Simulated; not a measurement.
What does this script print? It uses the program's Python interface.

The script, `convert_tcb.py`:
```python
"""Chain to YAML and back, for TcB."""

from pathlib import Path
import logging
import sys

import dft as az

logging.basicConfig(stream=sys.stdout, format="%(name)s: %(message)s")
log = logging.getLogger("run")
log.setLevel(logging.INFO)

config = {
    "occupations": "fermi_dirac",
    "tolerance": 1e-09,
    "extra_bands": 16,
    "mesh": (7, 7, 3),
    "functional": "PBEsol",
    "dispersion": "d3bj",
}

lattice = az.Lattice.of(
    [2.875432, 0.0, 0.0],
    [-1.437716, 2.490197, 0.0],
    [0.0, 0.0, 5.945857],
)
sites = [
    ("Tc", [0.0, 0.0, 0.0]),
    ("Tc", [0.0, 0.0, 0.5]),
    ("B", [2 / 3, 1 / 3, 0.75]),
    ("B", [1 / 3, 2 / 3, 0.25]),
]
tcb = az.Crystal(lattice=lattice)
for symbol, position in sites:
    tcb = tcb.atom(symbol, position)

job = (
    tcb.calculation()
    .initial_density(normalization="cell")
    .accuracy("medium")
    .occupations(config["occupations"])
    .scf(tolerance=config["tolerance"], extra_bands=config["extra_bands"])
    .kpoints(*config["mesh"])
    .functional(config["functional"], dispersion=config["dispersion"])
    .basis(21 * az.Ha)
    .phonons("fd", supercell=2, temperatures=(0, 800, 100))
)
Path("written.yaml").write_text(job.to_yaml())
back = az.Calculation.from_yaml("written.yaml")
print(back.to_python())
print("same input:", back.to_yaml() == job.to_yaml())
```

`python convert_tcb.py` gives:
```text
(
    az.Lattice.of(((2.875432, 0.0, 0.0), (-1.437716, 2.490197, 0.0), (0.0, 0.0, 5.945857)))
    .atom("Tc", (0.0, 0.0, 0.0))
    .atom("Tc", (0.0, 0.0, 0.5))
    .atom("B", (0.6666666666666666, 0.3333333333333333, 0.75))
    .atom("B", (0.3333333333333333, 0.6666666666666666, 0.25))
    .calculation()
    .accuracy("medium")
    .basis(cutoff=571.4391111657479)
    .kpoints(7, 7, 3)
    .functional("pbesol", dispersion="d3bj")
    .scf(extra_bands=16, tolerance=1e-09)
    .occupations(method="fermi_dirac")
    .initial_density(normalization="cell")
    .phonons(method="fd", supercell=(2, 2, 2), temperatures=(0.0, 800.0, 100.0))
)

same input: True
```

It writes `written.yaml`:
```yaml
crystal:
  lattice:
    - [2.875432, 0.0, 0.0]
    - [-1.437716, 2.490197, 0.0]
    - [0.0, 0.0, 5.945857]
  atoms:
    - { symbol: Tc, position: [0.0, 0.0, 0.0] }
    - { symbol: Tc, position: [0.0, 0.0, 0.5] }
    - { symbol: B, position: [0.6666666666666666, 0.3333333333333333, 0.75] }
    - { symbol: B, position: [0.3333333333333333, 0.6666666666666666, 0.25] }
accuracy: medium
basis:
  ecutwfc: 571.4391111657479
kpoints:
  mp_grid:
    grid: [7, 7, 3]
hamiltonian:
  xc: pbesol
  dispersion: d3bj
scf:
  n_extra_bands: 16
  convergence:
    dr2_threshold: 1.0e-09
  occupations:
    method: fermi_dirac
  initial_density:
    normalization: cell
phonons:
  method: fd
  supercell: [2, 2, 2]
  temperatures:
    t_min: 0.0
    t_max: 800.0
    t_step: 100.0
```

The input is only written out: it wasn't run, and its settings aren't tested. The structure comes from a database and needn't be a stable phase.

Timing: the run behind this (4 atoms in its input) took 0.5 s of wall time on one thread of Arm Neoverse V1. The host was shared with other jobs. The program was a development build.
